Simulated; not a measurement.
# SnSe2: the effect of target pressure

The system is SnSe2.

```
CELL_PARAMETERS angstrom
3.81100 0.00000 0.00000
-1.90550 3.30042 0.00000
0.00000 0.00000 6.13600
ATOMIC_POSITIONS crystal
Sn 0.00000 0.00000 0.00000
Se 0.66667 0.33333 0.75100
Se 0.33333 0.66667 0.24900
```

Alike in all runs:

* Program: an electronic-structure code
* Task: relaxation of cell and atoms
* Functional: r2SCAN
* Potentials or basis: built-in PAW
* Cutoff: 500 eV (not typed: the program's choice for these potentials)
* k mesh: 8 × 8 × 5
* Occupations: fermi-dirac, width 0.05 eV
* Spin: no spin polarisation

Each run relaxes the cell or the atoms first.

```csv
target pressure,relaxed volume (Å³/atom),gap on the mesh (eV)
0 GPa,27.77,1.01
2 GPa,25.52,0.95
5 GPa,23.93,0.74
10 GPa,22.33,0.47
20 GPa,?,?
30 GPa,19.01,none
```

Q: What does the run with target pressure 20 GPa give?

A: Relaxed volume 20.29 Å³/atom; gap on the mesh none.

Worked out: A parabola through the other rows of the relaxed volume, of slope -0.146 Å³/atom per GPa there, gives 19.23 Å³/atom, against the run's 20.29.

Caveats: the plane-wave basis is chosen anew once the cell has moved, so the energies of steps on either side of that aren't comparable; the PAW data sets come from PBE, with cores solved anew for the run's functional, which leaves a small shift of forces and pressure; odd divisions of the mesh miss points on the zone boundary, where band edges often lie, so the gap on the mesh can be too wide (some runs); spin-orbit coupling is left out, which moves the levels of the heavy elements (some runs); the volume moved by over 15 % (some runs).

A k mesh can miss the band edges.

A gap of «none» marks a metal or a gap under the smearing width.

Runs at the PBE level aren't shown here.

Run times: 6 timed runs behind this (r2SCAN cell relaxation; inputs of 3 atoms) took 35 to 60 s of wall time each (median 49 s), on 2 threads of Arm Neoverse V1. Launch command: `dft run input.yaml --threads 2 --pin off --max-ram 5632MiB --backend cpu --events-out ev --progress --plain --runs-dir out`. The hosts were shared, so the times are rough. The program was a development build.
